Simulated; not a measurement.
Crystal: Ge2W.

```
W Ge
1.0
    -1.66000    1.66000    4.09600
     1.66000   -1.66000    4.09600
     1.66000    1.66000   -4.09600
W Ge
1 2
Cartesian
  0.0000 0.0000 0.0000
  0.0000 0.0000 5.4616
  0.0000 0.0000 2.7304
```

Program: an electronic-structure code. Alike in all runs: task band structure; potentials or basis built-in PAW; cell as given; smearing fermi-dirac 0.05 eV.

Order these runs on this cell by their pressure, lowest first.
A. level LDA; spin SOC, no magnetisation; k mesh 8 × 8 × 8; cutoff (eV) 420
B. level r2SCAN; spin off; k mesh 11 × 11 × 11; cutoff (eV) 500
C. level BLYP; spin off; k mesh 11 × 11 × 11; cutoff (eV) 420
D. level PBEsol; spin SOC, no magnetisation; k mesh 8 × 8 × 8; cutoff (eV) 420

A (-5.9 GPa), D (-2.1 GPa), B (-0.6 GPa), C (13.9 GPa).

Caveats: the PAW data sets come from PBE, with cores solved anew for the run's functional, which leaves a small shift of forces and pressure; the potentials were made for another functional, which shifts forces and pressure (some runs).

Not every run made on this cell is shown here.

Timing: 4 timed runs behind this (inputs of 3 atoms) took 8.7 to 60 s of wall time each, on 1 to 2 threads of Arm Neoverse V1 or Intel Xeon at 2.3 GHz. The hosts were shared, and the program was a development build.
